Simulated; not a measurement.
# AsS (quartet): PBE, BLYP, r2SCAN, B97M-V, PBE0, B3LYP over vertical spin and charge gaps, def2-QZVPP

Aim: run AsS (quartet) with these functionals over vertical spin and charge gaps, and hold them against the top wave-function level at the same points.

Computed with an electronic-structure code, Gaussian basis. Level: def2-QZVPP, all electrons in the functionals.

To be run: PBE, BLYP, r2SCAN, B97M-V, PBE0, B3LYP, at charge 0, quartet; charge 0, doublet; charge 0, sextet; charge 1, triplet; charge 1, quintet.

10 further runs of the same task are left out: 10 set aside as unsound or not needed.

### 1 The system

The geometry is a PBE0/def2-TZVP stationary point (not a proven minimum). No spin-orbit coupling is included. The filled d shell of As may be among the frozen orbitals whatever the setting's name suggests; the logs give the count.

2 atoms, charge 0, spin multiplicity 4.

Atoms are counted from 1 here; the program's logs count them from 0.

Bond lengths: S1–As2 2.261 Å.

No dispersion term is added; B97M-V holds VV10 nonlocal correlation. B3LYP takes the VWN-RPA correlation.

The geometry shown and the zero of energy belong to the point charge 0, quartet. The yardstick, RCCSD(T), and other wave-function levels (R restricted, U unrestricted, valence and pair active spaces) come from earlier runs.

### 2 PBE, charge 0, quartet

Input file in.yaml:

```yaml
crystal:
  periodic: [false, false, false]
  atoms:
    - {symbol: S, position_ang: [0.000000, 0.000000, 0.000000]}
    - {symbol: As, position_ang: [0.000000, 0.000000, 2.261200]}
basis:
  gaussian: {orbitals: "def2-QZVPP.json"}
magnetization: {spin_polarized: true, initial_magnetization: 3}
hamiltonian: {xc: {name: PBE}}
output: {orbitals: {seedname: orbitals}}
```

Launch:

```
$ dft run in.yaml --threads 1 --pin off --events-out ev --progress --plain --max-ram 2393MiB
```

Standard output, cut to the lines that bear on the results:

```text
Functional definition: PBE
  name "PBE"
  cite "Perdew, Burke & Ernzerhof, Phys. Rev. Lett. 77, 3865 (1996) doi:10.1103/PhysRevLett.77.3865"
  parent pbe
[...]
811 factors; their error is unknown
[...]
mean field -71662.87888348 eV, -2633.5622241240 hartree, gradient 1.8e-5 eV, S^2 3.756934; 5 other end points of the search recorded, 0 dependent functions left out
reference -71662.87891346 eV, -2633.5622252257 hartree; 26, 23 occupied and 133, 136 virtual orbitals, 811 factors
Total energy: -71662.87891346 eV, -2633.5622252257 hartree
```

Wall time 11 s (1 thread of Arm Neoverse V1, shared host); peak memory 0.28 GiB.

From the report: ⟨S²⟩ of the determinant 3.757 (pure quartet: 3.75).

### 3 PBE, charge 0, doublet

in.yaml: that of step 2 with these lines changed.

```diff
@@ -7,3 +7,3 @@
   gaussian: {orbitals: "def2-QZVPP.json"}
-magnetization: {spin_polarized: true, initial_magnetization: 3}
+magnetization: {spin_polarized: true, initial_magnetization: 1}
 hamiltonian: {xc: {name: PBE}}
```

The command is unchanged.

Standard output, cut to the lines that bear on the results:

```text
Functional definition: PBE
  name "PBE"
  cite "Perdew, Burke & Ernzerhof, Phys. Rev. Lett. 77, 3865 (1996) doi:10.1103/PhysRevLett.77.3865"
  parent pbe
[...]
811 factors; their error is unknown
[...]
mean field -71664.37796424 eV, -2633.6173143257 hartree, gradient 2.6e-5 eV, S^2 0.761587; 9 other end points of the search recorded, 0 dependent functions left out
reference -71664.37799222 eV, -2633.6173153541 hartree; 25, 24 occupied and 134, 135 virtual orbitals, 811 factors
Total energy: -71664.37799222 eV, -2633.6173153541 hartree
```

Wall time 19 s (1 thread of Arm Neoverse V1, shared host); peak memory 0.31 GiB.

From the report: ⟨S²⟩ of the determinant 0.762 (pure doublet: 0.75).

From charge 0, quartet: -1.499 eV.

### 4 PBE, charge 0, sextet

in.yaml: that of step 3 with these lines changed.

```diff
@@ -7,3 +7,3 @@
   gaussian: {orbitals: "def2-QZVPP.json"}
-magnetization: {spin_polarized: true, initial_magnetization: 1}
+magnetization: {spin_polarized: true, initial_magnetization: 5}
 hamiltonian: {xc: {name: PBE}}
```

Same command.

Standard output, cut to the lines that bear on the results:

```text
Functional definition: PBE
  name "PBE"
  cite "Perdew, Burke & Ernzerhof, Phys. Rev. Lett. 77, 3865 (1996) doi:10.1103/PhysRevLett.77.3865"
  parent pbe
[...]
811 factors; their error is unknown
[...]
mean field -71658.16311233 eV, -2633.3889227307 hartree, gradient 5.5e-6 eV, S^2 8.753131; 5 other end points of the search recorded, 0 dependent functions left out
reference -71658.16314394 eV, -2633.3889238922 hartree; 27, 22 occupied and 132, 137 virtual orbitals, 811 factors
Total energy: -71658.16314394 eV, -2633.3889238922 hartree
```

Run time: 15 s. Hardware: 1 thread of Arm Neoverse V1, shared host; peak memory 0.31 GiB.

From the report: ⟨S²⟩ of the determinant 8.753 (pure sextet: 8.75).

From charge 0, quartet: +4.716 eV.

### 5 PBE, charge 1, triplet

in.yaml: that of step 4 with these lines changed.

```diff
@@ -7,3 +7,4 @@
   gaussian: {orbitals: "def2-QZVPP.json"}
-magnetization: {spin_polarized: true, initial_magnetization: 5}
+total_charge: 1
+magnetization: {spin_polarized: true, initial_magnetization: 2}
 hamiltonian: {xc: {name: PBE}}
```

Same command.

Standard output, cut to the lines that bear on the results:

```text
Functional definition: PBE
  name "PBE"
  cite "Perdew, Burke & Ernzerhof, Phys. Rev. Lett. 77, 3865 (1996) doi:10.1103/PhysRevLett.77.3865"
  parent pbe
[...]
811 factors; their error is unknown
[...]
mean field -71654.49265530 eV, -2633.2540359229 hartree, gradient 9.3e-6 eV, S^2 2.006610; 13 other end points of the search recorded, 0 dependent functions left out
reference -71654.49268975 eV, -2633.2540371889 hartree; 25, 23 occupied and 134, 136 virtual orbitals, 811 factors
Total energy: -71654.49268975 eV, -2633.2540371889 hartree
```

It took 31 s on 1 thread of Arm Neoverse V1, shared host; peak memory 0.32 GiB.

From the report: ⟨S²⟩ of the determinant 2.007 (pure triplet: 2.00).

From charge 0, quartet: +8.386 eV.

### 6 PBE, charge 1, quintet

in.yaml: that of step 5 with these lines changed.

```diff
@@ -8,3 +8,3 @@
 total_charge: 1
-magnetization: {spin_polarized: true, initial_magnetization: 2}
+magnetization: {spin_polarized: true, initial_magnetization: 4}
 hamiltonian: {xc: {name: PBE}}
```

Same command.

Standard output, cut to the lines that bear on the results:

```text
Functional definition: PBE
  name "PBE"
  cite "Perdew, Burke & Ernzerhof, Phys. Rev. Lett. 77, 3865 (1996) doi:10.1103/PhysRevLett.77.3865"
  parent pbe
[...]
811 factors; their error is unknown
[...]
mean field -71652.62945193 eV, -2633.1855644617 hartree, gradient 1.1e-5 eV, S^2 6.008354; 5 other end points of the search recorded, 0 dependent functions left out
reference -71652.62949092 eV, -2633.1855658947 hartree; 26, 22 occupied and 133, 137 virtual orbitals, 811 factors
Total energy: -71652.62949092 eV, -2633.1855658947 hartree
```

Run time: 10 s. Hardware: 1 thread of Arm Neoverse V1, shared host; peak memory 0.28 GiB.

From the report: ⟨S²⟩ of the determinant 6.008 (pure quintet: 6.00).

From charge 0, quartet: +10.249 eV.

### 7 BLYP, charge 0, quartet

Input file in.yaml:

```yaml
crystal:
  periodic: [false, false, false]
  atoms:
    - {symbol: S, position_ang: [0.000000, 0.000000, 0.000000]}
    - {symbol: As, position_ang: [0.000000, 0.000000, 2.261200]}
basis:
  gaussian: {orbitals: "def2-QZVPP.json"}
magnetization: {spin_polarized: true, initial_magnetization: 3}
hamiltonian: {xc: {name: BLYP}}
```

The command is unchanged.

Standard output, cut to the lines that bear on the results:

```text
Functional definition: BLYP
  name "BLYP"
  cite "Becke, Phys. Rev. A 38, 3098 (1988) doi:10.1103/PhysRevA.38.3098"
  cite "Lee, Yang & Parr, Phys. Rev. B 37, 785 (1988) doi:10.1103/PhysRevB.37.785"
[...]
811 factors; their error is unknown
[...]
mean field -71678.18182061 eV, -2634.1245966908 hartree, gradient 1.2e-5 eV, S^2 3.755374; 5 other end points of the search recorded, 0 dependent functions left out
reference -71678.18205888 eV, -2634.1246054469 hartree; 26, 23 occupied and 133, 136 virtual orbitals, 811 factors
Total energy: -71678.18205888 eV, -2634.1246054469 hartree
```

Wall time 12 s (1 thread of Arm Neoverse V1, shared host); peak memory 0.28 GiB.

From the report: ⟨S²⟩ of the determinant 3.755 (pure quartet: 3.75).

### 8 BLYP, charge 0, doublet

in.yaml: that of step 7 with these lines changed.

```diff
@@ -7,3 +7,3 @@
   gaussian: {orbitals: "def2-QZVPP.json"}
-magnetization: {spin_polarized: true, initial_magnetization: 3}
+magnetization: {spin_polarized: true, initial_magnetization: 1}
 hamiltonian: {xc: {name: BLYP}}
```

Same command.

Standard output, cut to the lines that bear on the results:

```text
Functional definition: BLYP
  name "BLYP"
  cite "Becke, Phys. Rev. A 38, 3098 (1988) doi:10.1103/PhysRevA.38.3098"
  cite "Lee, Yang & Parr, Phys. Rev. B 37, 785 (1988) doi:10.1103/PhysRevB.37.785"
[...]
811 factors; their error is unknown
[...]
mean field -71679.79802984 eV, -2634.1839912846 hartree, gradient 2.8e-5 eV, S^2 0.754888; 9 other end points of the search recorded, 0 dependent functions left out
reference -71679.79826540 eV, -2634.1839999412 hartree; 25, 24 occupied and 134, 135 virtual orbitals, 811 factors
Total energy: -71679.79826540 eV, -2634.1839999412 hartree
```

It took 22 s on 1 thread of Arm Neoverse V1, shared host; peak memory 0.31 GiB.

From the report: ⟨S²⟩ of the determinant 0.755 (pure doublet: 0.75).

From charge 0, quartet: -1.616 eV.

### 9 BLYP, charge 0, sextet

in.yaml: that of step 8 with these lines changed.

```diff
@@ -7,3 +7,3 @@
   gaussian: {orbitals: "def2-QZVPP.json"}
-magnetization: {spin_polarized: true, initial_magnetization: 1}
+magnetization: {spin_polarized: true, initial_magnetization: 5}
 hamiltonian: {xc: {name: BLYP}}
```

Same command.

Standard output, cut to the lines that bear on the results:

```text
Functional definition: BLYP
  name "BLYP"
  cite "Becke, Phys. Rev. A 38, 3098 (1988) doi:10.1103/PhysRevA.38.3098"
  cite "Lee, Yang & Parr, Phys. Rev. B 37, 785 (1988) doi:10.1103/PhysRevB.37.785"
[...]
811 factors; their error is unknown
[...]
mean field -71673.29995166 eV, -2633.9451913159 hartree, gradient 5.1e-6 eV, S^2 8.752302; 5 other end points of the search recorded, 0 dependent functions left out
reference -71673.30018929 eV, -2633.9452000486 hartree; 27, 22 occupied and 132, 137 virtual orbitals, 811 factors
Total energy: -71673.30018929 eV, -2633.9452000486 hartree
```

It took 15 s on 1 thread of Arm Neoverse V1, shared host; peak memory 0.31 GiB.

From the report: ⟨S²⟩ of the determinant 8.752 (pure sextet: 8.75).

From charge 0, quartet: +4.882 eV.

### 10 BLYP, charge 1, triplet

in.yaml: that of step 9 with these lines changed.

```diff
@@ -7,3 +7,4 @@
   gaussian: {orbitals: "def2-QZVPP.json"}
-magnetization: {spin_polarized: true, initial_magnetization: 5}
+total_charge: 1
+magnetization: {spin_polarized: true, initial_magnetization: 2}
 hamiltonian: {xc: {name: BLYP}}
```

Same command.

Standard output, cut to the lines that bear on the results:

```text
Functional definition: BLYP
  name "BLYP"
  cite "Becke, Phys. Rev. A 38, 3098 (1988) doi:10.1103/PhysRevA.38.3098"
  cite "Lee, Yang & Parr, Phys. Rev. B 37, 785 (1988) doi:10.1103/PhysRevB.37.785"
[...]
811 factors; their error is unknown
[...]
mean field -71670.01745848 eV, -2633.8245619165 hartree, gradient 1.3e-5 eV, S^2 2.005388; 11 other end points of the search recorded, 0 dependent functions left out
reference -71670.01771408 eV, -2633.8245713096 hartree; 25, 23 occupied and 134, 136 virtual orbitals, 811 factors
Total energy: -71670.01771408 eV, -2633.8245713096 hartree
```

It took 31 s on 1 thread of Arm Neoverse V1, shared host; peak memory 0.31 GiB.

From the report: ⟨S²⟩ of the determinant 2.005 (pure triplet: 2.00).

From charge 0, quartet: +8.164 eV.

### 11 BLYP, charge 1, quintet

in.yaml: that of step 10 with these lines changed.

```diff
@@ -8,3 +8,3 @@
 total_charge: 1
-magnetization: {spin_polarized: true, initial_magnetization: 2}
+magnetization: {spin_polarized: true, initial_magnetization: 4}
 hamiltonian: {xc: {name: BLYP}}
```

Launched as before.

Standard output, cut to the lines that bear on the results:

```text
Functional definition: BLYP
  name "BLYP"
  cite "Becke, Phys. Rev. A 38, 3098 (1988) doi:10.1103/PhysRevA.38.3098"
  cite "Lee, Yang & Parr, Phys. Rev. B 37, 785 (1988) doi:10.1103/PhysRevB.37.785"
[...]
811 factors; their error is unknown
[...]
mean field -71667.99571037 eV, -2633.7502640437 hartree, gradient 9.6e-6 eV, S^2 6.006045; 5 other end points of the search recorded, 0 dependent functions left out
reference -71667.99597135 eV, -2633.7502736348 hartree; 26, 22 occupied and 133, 137 virtual orbitals, 811 factors
Total energy: -71667.99597135 eV, -2633.7502736348 hartree
```

Wall time 10 s (1 thread of Arm Neoverse V1, shared host); peak memory 0.28 GiB.

From the report: ⟨S²⟩ of the determinant 6.006 (pure quintet: 6.00).

From charge 0, quartet: +10.186 eV.

### 12 r2SCAN, charge 0, quartet

Input file in.yaml:

```yaml
crystal:
  periodic: [false, false, false]
  atoms:
    - {symbol: S, position_ang: [0.000000, 0.000000, 0.000000]}
    - {symbol: As, position_ang: [0.000000, 0.000000, 2.261200]}
basis:
  gaussian: {orbitals: "def2-QZVPP.json"}
magnetization: {spin_polarized: true, initial_magnetization: 3}
hamiltonian: {xc: {name: r2SCAN}}
```

Launched as before.

Standard output, cut to the lines that bear on the results:

```text
Functional definition: r2SCAN
  name "r2SCAN"
  cite "Furness, Kaplan, Ning, Perdew & Sun, J. Phys. Chem. Lett. 11, 8208 (2020) doi:10.1021/acs.jpclett.0c02405"
  cite "Furness, Kaplan, Ning, Perdew & Sun, J. Phys. Chem. Lett. 11, 9248 (2020) doi:10.1021/acs.jpclett.0c03077"
  parent r2scan
[...]
811 factors; their error is unknown
[...]
mean field -71675.56962844 eV, -2634.0286003992 hartree, gradient 6.1e-5 eV, S^2 3.766282; 2 other end points of the search recorded, 0 dependent functions left out
reference -71675.56964061 eV, -2634.0286008463 hartree; 26, 23 occupied and 133, 136 virtual orbitals, 811 factors
Total energy: -71675.56964061 eV, -2634.0286008463 hartree
```

Run time: 17 s. Hardware: 1 thread of Arm Neoverse V1, shared host; peak memory 0.29 GiB.

From the report: ⟨S²⟩ of the determinant 3.766 (pure quartet: 3.75).

### 13 r2SCAN, charge 0, doublet

in.yaml: that of step 12 with these lines changed.

```diff
@@ -7,3 +7,3 @@
   gaussian: {orbitals: "def2-QZVPP.json"}
-magnetization: {spin_polarized: true, initial_magnetization: 3}
+magnetization: {spin_polarized: true, initial_magnetization: 1}
 hamiltonian: {xc: {name: r2SCAN}}
```

Launched as before.

Standard output, cut to the lines that bear on the results:

```text
Functional definition: r2SCAN
  name "r2SCAN"
  cite "Furness, Kaplan, Ning, Perdew & Sun, J. Phys. Chem. Lett. 11, 8208 (2020) doi:10.1021/acs.jpclett.0c02405"
  cite "Furness, Kaplan, Ning, Perdew & Sun, J. Phys. Chem. Lett. 11, 9248 (2020) doi:10.1021/acs.jpclett.0c03077"
  parent r2scan
[...]
811 factors; their error is unknown
[...]
mean field -71676.77001767 eV, -2634.0727138898 hartree, gradient 1.6e-5 eV, S^2 0.841220; 7 other end points of the search recorded, 0 dependent functions left out
reference -71676.77002951 eV, -2634.0727143249 hartree; 25, 24 occupied and 134, 135 virtual orbitals, 811 factors
Total energy: -71676.77002951 eV, -2634.0727143249 hartree
```

It took 46 s on 1 thread of Arm Neoverse V1, shared host; peak memory 0.34 GiB.

From the report: ⟨S²⟩ of the determinant 0.841 (pure doublet: 0.75).

From charge 0, quartet: -1.200 eV.

### 14 r2SCAN, charge 0, sextet

in.yaml: that of step 13 with these lines changed.

```diff
@@ -7,3 +7,3 @@
   gaussian: {orbitals: "def2-QZVPP.json"}
-magnetization: {spin_polarized: true, initial_magnetization: 1}
+magnetization: {spin_polarized: true, initial_magnetization: 5}
 hamiltonian: {xc: {name: r2SCAN}}
```

The command is unchanged.

Standard output, cut to the lines that bear on the results:

```text
Functional definition: r2SCAN
  name "r2SCAN"
  cite "Furness, Kaplan, Ning, Perdew & Sun, J. Phys. Chem. Lett. 11, 8208 (2020) doi:10.1021/acs.jpclett.0c02405"
  cite "Furness, Kaplan, Ning, Perdew & Sun, J. Phys. Chem. Lett. 11, 9248 (2020) doi:10.1021/acs.jpclett.0c03077"
  parent r2scan
[...]
811 factors; their error is unknown
[...]
mean field -71670.87290318 eV, -2633.8559989294 hartree, gradient 3.7e-6 eV, S^2 8.756489; 5 other end points of the search recorded, 0 dependent functions left out
reference -71670.87291519 eV, -2633.8559993709 hartree; 27, 22 occupied and 132, 137 virtual orbitals, 811 factors
Total energy: -71670.87291519 eV, -2633.8559993709 hartree
```

Run time: 38 s. Hardware: 1 thread of Arm Neoverse V1, shared host; peak memory 0.35 GiB.

From the report: ⟨S²⟩ of the determinant 8.756 (pure sextet: 8.75).

From charge 0, quartet: +4.697 eV.

### 15 r2SCAN, charge 1, triplet

in.yaml: that of step 14 with these lines changed.

```diff
@@ -7,3 +7,4 @@
   gaussian: {orbitals: "def2-QZVPP.json"}
-magnetization: {spin_polarized: true, initial_magnetization: 5}
+total_charge: 1
+magnetization: {spin_polarized: true, initial_magnetization: 2}
 hamiltonian: {xc: {name: r2SCAN}}
```

Same command.

Standard output, cut to the lines that bear on the results:

```text
Functional definition: r2SCAN
  name "r2SCAN"
  cite "Furness, Kaplan, Ning, Perdew & Sun, J. Phys. Chem. Lett. 11, 8208 (2020) doi:10.1021/acs.jpclett.0c02405"
  cite "Furness, Kaplan, Ning, Perdew & Sun, J. Phys. Chem. Lett. 11, 9248 (2020) doi:10.1021/acs.jpclett.0c03077"
  parent r2scan
[...]
811 factors; their error is unknown
[...]
mean field -71666.95663729 eV, -2633.7120788124 hartree, gradient 9.3e-6 eV, S^2 2.025449; 9 other end points of the search recorded, 0 dependent functions left out
reference -71666.95665106 eV, -2633.7120793184 hartree; 25, 23 occupied and 134, 136 virtual orbitals, 811 factors
Total energy: -71666.95665106 eV, -2633.7120793184 hartree
```

Wall time 39 s (1 thread of Arm Neoverse V1, shared host); peak memory 0.33 GiB.

From the report: ⟨S²⟩ of the determinant 2.025 (pure triplet: 2.00).

From charge 0, quartet: +8.613 eV.

### 16 r2SCAN, charge 1, quintet

in.yaml: that of step 15 with these lines changed.

```diff
@@ -8,3 +8,3 @@
 total_charge: 1
-magnetization: {spin_polarized: true, initial_magnetization: 2}
+magnetization: {spin_polarized: true, initial_magnetization: 4}
 hamiltonian: {xc: {name: r2SCAN}}
```

Launched as before.

Standard output, cut to the lines that bear on the results:

```text
Functional definition: r2SCAN
  name "r2SCAN"
  cite "Furness, Kaplan, Ning, Perdew & Sun, J. Phys. Chem. Lett. 11, 8208 (2020) doi:10.1021/acs.jpclett.0c02405"
  cite "Furness, Kaplan, Ning, Perdew & Sun, J. Phys. Chem. Lett. 11, 9248 (2020) doi:10.1021/acs.jpclett.0c03077"
  parent r2scan
[...]
811 factors; their error is unknown
[...]
mean field -71665.30759859 eV, -2633.6514777580 hartree, gradient 1.2e-5 eV, S^2 6.020107; 5 other end points of the search recorded, 0 dependent functions left out
reference -71665.30761312 eV, -2633.6514782920 hartree; 26, 22 occupied and 133, 137 virtual orbitals, 811 factors
Total energy: -71665.30761312 eV, -2633.6514782920 hartree
```

It took 26 s on 1 thread of Arm Neoverse V1, shared host; peak memory 0.31 GiB.

From the report: ⟨S²⟩ of the determinant 6.020 (pure quintet: 6.00).

From charge 0, quartet: +10.262 eV.

### 17 B97M-V, charge 0, quartet

Input file in.yaml:

```yaml
crystal:
  periodic: [false, false, false]
  atoms:
    - {symbol: S, position_ang: [0.000000, 0.000000, 0.000000]}
    - {symbol: As, position_ang: [0.000000, 0.000000, 2.261200]}
basis:
  gaussian: {orbitals: "def2-QZVPP.json"}
magnetization: {spin_polarized: true, initial_magnetization: 3}
hamiltonian: {xc: {name: B97M-V}}
```

Launched as before.

Standard output, cut to the lines that bear on the results:

```text
Functional definition: B97M-V
  name "B97M-V"
  cite "Mardirossian & Head-Gordon, J. Chem. Phys. 142, 074111 (2015) doi:10.1063/1.4907719"
  cite "Becke, J. Chem. Phys. 107, 8554 (1997) doi:10.1063/1.475007"
  cite "Vydrov & Van Voorhis, J. Chem. Phys. 133, 244103 (2010) doi:10.1063/1.3521275"
  # Of w^i u^j: cxij and so on, Table III.
[...]
  gx(w, u) = cx00 + cx01*u + cx02*u^2 + (cx10 + cx11*u)*w
[...]
  gos(w, u) = cos00 + cos01*u + cos03*u^3 + cos10*w + cos32*w^3*u^2
[...]
      + integral(e_c_pw_mod_opposite_spin*gos(b97_w_opposite, b97_u_opposite)) + vv10(b, c)
811 factors; their error is unknown
[...]
mean field -71662.27557402 eV, -2633.5400529101 hartree, gradient 4.4e-5 eV, S^2 3.761689; 5 other end points of the search recorded, 0 dependent functions left out
reference -71662.27561827 eV, -2633.5400545365 hartree; 26, 23 occupied and 133, 136 virtual orbitals, 811 factors
Total energy: -71662.27561827 eV, -2633.5400545365 hartree
```

It took 40 s on 1 thread of Arm Neoverse V1, shared host; peak memory 0.36 GiB.

From the report: ⟨S²⟩ of the determinant 3.762 (pure quartet: 3.75).

### 18 B97M-V, charge 0, doublet

in.yaml: that of step 17 with these lines changed.

```diff
@@ -7,3 +7,3 @@
   gaussian: {orbitals: "def2-QZVPP.json"}
-magnetization: {spin_polarized: true, initial_magnetization: 3}
+magnetization: {spin_polarized: true, initial_magnetization: 1}
 hamiltonian: {xc: {name: B97M-V}}
```

Launched as before.

Standard output, cut to the lines that bear on the results:

```text
Functional definition: B97M-V
  name "B97M-V"
  cite "Mardirossian & Head-Gordon, J. Chem. Phys. 142, 074111 (2015) doi:10.1063/1.4907719"
  cite "Becke, J. Chem. Phys. 107, 8554 (1997) doi:10.1063/1.475007"
  cite "Vydrov & Van Voorhis, J. Chem. Phys. 133, 244103 (2010) doi:10.1063/1.3521275"
  # Of w^i u^j: cxij and so on, Table III.
[...]
  gx(w, u) = cx00 + cx01*u + cx02*u^2 + (cx10 + cx11*u)*w
[...]
  gos(w, u) = cos00 + cos01*u + cos03*u^3 + cos10*w + cos32*w^3*u^2
[...]
      + integral(e_c_pw_mod_opposite_spin*gos(b97_w_opposite, b97_u_opposite)) + vv10(b, c)
811 factors; their error is unknown
[...]
mean field -71663.56868934 eV, -2633.5875740217 hartree, gradient 1.4e-5 eV, S^2 0.777857; 6 other end points of the search recorded, 0 dependent functions left out
reference -71663.56873098 eV, -2633.5875755521 hartree; 25, 24 occupied and 134, 135 virtual orbitals, 811 factors
Total energy: -71663.56873098 eV, -2633.5875755521 hartree
```

It took 47 s on 1 thread of Arm Neoverse V1, shared host; peak memory 0.36 GiB.

From the report: ⟨S²⟩ of the determinant 0.778 (pure doublet: 0.75).

From charge 0, quartet: -1.293 eV.

(Part 1 of 2 ends here.)
